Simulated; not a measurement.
**CH5FGeO: trial inputs and their diagnosis**

Aim: try 3 inputs for CH5FGeO as typed, read how each ends, and find what has to change.

The runs use an electronic-structure code, Gaussian basis; the settings change from run to run.

**1. The relaxed structure**

The structure was relaxed beforehand with PBE0-D4 in a triple-zeta def2 set.

9 atoms, charge 0, spin multiplicity 1.

Atoms are counted from 1 here; the program's logs count them from 0.

Bond lengths: O1–C2 1.375 Å, O1–H5 0.964 Å, C2–F3 1.393 Å, C2–Ge4 1.989 Å, C2–H6 1.098 Å, Ge4–H7 1.535 Å, Ge4–H8 1.532 Å, Ge4–H9 1.536 Å. Angles: C2–O1–H5 109.5°, O1–C2–F3 110.1°, O1–C2–Ge4 108.5°, O1–C2–H6 112.0°, F3–C2–Ge4 108.9°, F3–C2–H6 105.2°, Ge4–C2–H6 112.1°, C2–Ge4–H7 108.3°, C2–Ge4–H8 108.5°, C2–Ge4–H9 108.7°, H7–Ge4–H8 110.7°, H7–Ge4–H9 109.9°, H8–Ge4–H9 110.7°.

**2. Try 1**

Input file in.yaml:

```yaml
crystal:
  periodic: [false, false, false]
  atoms:
    - {symbol: O, position_ang: [0.158164, 1.271095, -1.038187]}
    - {symbol: C, position_ang: [0.603936, 0.473417, -0.010641]}
    - {symbol: F, position_ang: [1.799826, -0.144134, -0.369720]}
    - {symbol: Ge, position_ang: [-0.763579, -0.926591, 0.341590]}
    - {symbol: H, position_ang: [0.890194, 1.355435, 1.189545]}
    - {symbol: H, position_ang: [0.840194, 1.055435, 0.889545]}
    - {symbol: H, position_ang: [-0.212795, -1.880458, 1.411063]}
    - {symbol: H, position_ang: [-1.036660, -1.679103, -0.964886]}
    - {symbol: H, position_ang: [-2.042171, -0.248415, 0.854947]}
basis:
  gaussian: {orbitals: ANO-RCC-VTZP}
hamiltonian: {xc: {name: SVWN5}}
scf: {lower_state_search: full}
output: {forces: true}
```

Run with:

```
$ dft run in.yaml --threads 4 --pin off --events-out ev --progress --plain --max-ram 10444MiB
```

The log of the run, cut to the lines that bear on the results:

```text
Functional definition: SVWN5
  name "SVWN5"
  cite "Dirac, Proc. Camb. Phil. Soc. 26, 376 (1930) doi:10.1017/S0305004100016108"
  cite "Slater, Phys. Rev. 81, 385 (1951) doi:10.1103/PhysRev.81.385"
  cite "Vosko, Wilk & Nusair, Can. J. Phys. 58, 1200 (1980) doi:10.1139/p80-159"
[...]
1386 factors; their error is unknown
[...]
mean field -62860.02837540 eV, -2310.0634347383 hartree, gradient 5.4e-5 eV, S^2 0.000000; 0 other end points of the search recorded, 0 dependent functions left out
[...]
reference -62860.02845184 eV, -2310.0634375475 hartree; 30, 30 occupied and 173, 173 virtual orbitals, 1386 factors
Total energy: -62860.02845184 eV, -2310.0634375475 hartree
Relativity: scalar
Atom 0 at     0.158164     1.271095    -1.038187 Å, force     2.110877    -3.326552     5.755734 eV/Å
Atom 1 at     0.603936     0.473417    -0.010641 Å, force    -4.370764    -1.440314   -13.769232 eV/Å
Atom 2 at     1.799826    -0.144134    -0.369720 Å, force    -0.127036     0.671053     1.400932 eV/Å
Atom 3 at    -0.763579    -0.926591     0.341590 Å, force    -0.055416     0.055649     0.593401 eV/Å
Atom 4 at     0.890194     1.355435     1.189545 Å, force     5.567963    30.063591    30.305132 eV/Å
Atom 5 at     0.840194     1.055435     0.889545 Å, force    -3.522327   -26.274189   -24.314212 eV/Å
Atom 6 at    -0.212795    -1.880458     1.411063 Å, force    -0.049293    -0.039950    -0.005228 eV/Å
Atom 7 at    -1.036660    -1.679103    -0.964886 Å, force     0.240987     0.277495     0.101282 eV/Å
Atom 8 at    -2.042171    -0.248415     0.854947 Å, force     0.205009     0.013219    -0.067810 eV/Å
Dipole moment:    -0.115353    -0.237304     0.729348 e Å
```

Run time: 1.9 s. Hardware: 4 threads of Intel Xeon 6975P-C, shared host.

What is wrong: The run converged, but a converged run isn't a right one. One atom was put on top of another. The shortest distance is 0.43 Å (H5–H6), against 0.96 Å in the relaxed molecule. Its energy is no property of the relaxed molecule. Cure: restore the atom's position.

**3. Try 2**

Input file in.yaml:

```yaml
crystal:
  periodic: [false, false, false]
  atoms:
    - {symbol: O, position_ang: [0.181860, 1.324004, -1.030439]}
    - {symbol: C, position_ang: [0.601580, 0.513661, -0.014385]}
    - {symbol: F, position_ang: [1.805814, -0.181496, -0.345316]}
    - {symbol: Ge, position_ang: [-0.760663, -0.950744, 0.383764]}
    - {symbol: H, position_ang: [0.752200, 2.029263, -1.128953]}
    - {symbol: H, position_ang: [0.816332, 1.027078, 0.838658]}
    - {symbol: H, position_ang: [-0.249675, -1.887852, 1.409848]}
    - {symbol: H, position_ang: [-1.031894, -1.719391, -0.941230]}
    - {symbol: H, position_ang: [-2.053658, -0.221232, 0.814423]}
basis:
  gaussian: {orbitals: def2-mTZVPP, final_grid: {core_spheres: 5, valence_spheres: 4, degree: 11}}
total_charge: -2
magnetization: {spin_polarized: true, initial_magnetization: 0}
hamiltonian: {xc: {name: r2SCANh}, dispersion: d3bjatm}
scf: {lower_state_search: off}
output: {forces: true}
```

Launched as before.

The log of the run, cut to the lines that bear on the results:

```text
Functional definition: r2SCANh
  name "r2SCANh"
  cite "Bursch, Neugebauer, Ehlert & Grimme, J. Chem. Phys. 156, 134105 (2022) doi:10.1063/5.0086040"
  cite "Furness, Kaplan, Ning, Perdew & Sun, J. Phys. Chem. Lett. 11, 8208 (2020) doi:10.1021/acs.jpclett.0c02405"
  cite "Furness, Kaplan, Ning, Perdew & Sun, J. Phys. Chem. Lett. 11, 9248 (2020) doi:10.1021/acs.jpclett.0c03077"
  parent r2scan
[...]
1184 factors; integrals over basis functions are off by at most 1.0e-3 eV
[...]
mean field -62388.29431712 eV, -2292.7275278493 hartree, gradient 4.7e-6 eV, S^2 0.938027; 0 other end points of the search recorded, 0 dependent functions left out
[...]
reference -62388.29432883 eV, -2292.7275282797 hartree; 31, 31 occupied and 97, 97 virtual orbitals, 1184 factors
Total energy: -62388.33479185 eV, -2292.7290152683 hartree
Atom 0 at     0.181860     1.324004    -1.030439 Å, force    -3.849009    -4.654965    -0.409822 eV/Å
Atom 1 at     0.601580     0.513661    -0.014385 Å, force    -1.290458    -1.010100    -1.086858 eV/Å
Atom 2 at     1.805814    -0.181496    -0.345316 Å, force     0.782674    -0.373020    -0.240423 eV/Å
Atom 3 at    -0.760663    -0.950744     0.383764 Å, force    -1.724844    -0.640502    -1.199904 eV/Å
Atom 4 at     0.752200     2.029263    -1.128953 Å, force     3.742821     5.014975    -0.207016 eV/Å
Atom 5 at     0.816332     1.027078     0.838658 Å, force     1.367090     2.052565     2.167686 eV/Å
Atom 6 at    -0.249675    -1.887852     1.409848 Å, force     0.740805    -0.789691     0.835355 eV/Å
Atom 7 at    -1.031894    -1.719391    -0.941230 Å, force     0.131075    -0.087364     0.107667 eV/Å
Atom 8 at    -2.053658    -0.221232     0.814423 Å, force     0.099847     0.488102     0.033316 eV/Å
Dipole moment:     0.036421    -0.436682     0.259751 e Å
Checks for a lower state left out: stability, starts, cluster_reference, orbital_swaps, neighbouring_geometries, increment
```

Wall time 2.2 s (4 threads of Intel Xeon 6975P-C, shared host).

What is wrong: It ended without an error, which proves nothing about the input. The charge is far from anything that the molecule holds. Its coordinates are also moved off the relaxed structure (shortest distance 0.91 Å, against 0.96 Å), and have to be restored too. It asks for charge -2; the species has 0. Its energy belongs to another ion. Cure: type the charge that the molecule really has.

**4. Try 3**

Input file in.yaml:

```yaml
crystal:
  periodic: [false, false, false]
  atoms:
    - {symbol: O, position_ang: [0.158164, 1.271095, -1.038187]}
    - {symbol: C, position_ang: [0.603936, 0.473417, -0.010641]}
    - {symbol: F, position_ang: [1.799826, -0.144134, -0.369720]}
    - {symbol: Ge, position_ang: [-0.763579, -0.926591, 0.341590]}
    - {symbol: H, position_ang: [0.741485, 2.032456, -1.130811]}
    - {symbol: H, position_ang: [0.840194, 1.055435, 0.889545]}
    - {symbol: H, position_ang: [-0.212795, -1.880458, 1.411063]}
    - {symbol: H, position_ang: [-1.036660, -1.679103, -0.964886]}
    - {symbol: H, position_ang: [-2.042171, -0.248415, 0.854947]}
basis:
  gaussian: {orbitals: def2-mTZVP, point_charges: [{charge: 2.00, position_ang: [4.617, -0.555, 0.469]}]}
hamiltonian: {xc: {name: HF}}
correlation: {method: mp2, frozen_orbitals: {O: 0}}
```

Same command.

The log of the run:

```text
Functional definition: HF
  name "HF"
  cite "Fock, Z. Phys. 61, 126 (1930) doi:10.1007/BF01340294"
  parent pbe
  exchange = exact_x
  correlation = 0
Error: "frozen_orbitals" has no count for C
```

It took 0.05 s on 4 threads of Intel Xeon 6975P-C, shared host.

**Diagnosis.** The program refused the input. Frozen orbitals are typed for one element alone, and the program wants a count for each. Fix: leave frozen_orbitals out, or give every element a count that its core really has, and remove the point charge.

**5. How the tries ended**

```tsv
try	level	ended	cause	time
1	SVWN5/ANO-RCC-VTZP	converged	one atom was put on top of another	1.9 s
2	r2SCANh/def2-mTZVPP	converged	the charge is far from anything that the molecule holds	2.2 s
3	MP2/def2-mTZVP	refused	frozen orbitals are typed for one element alone, and the program wants a count for each	0.05 s
```

**Reading.** 2 converged, 1 refused. A refusal costs next to no computing time. The dangerous case is the input that converges on a wrong geometry, charge, spin, basis or grid: often only a look at the input shows it.
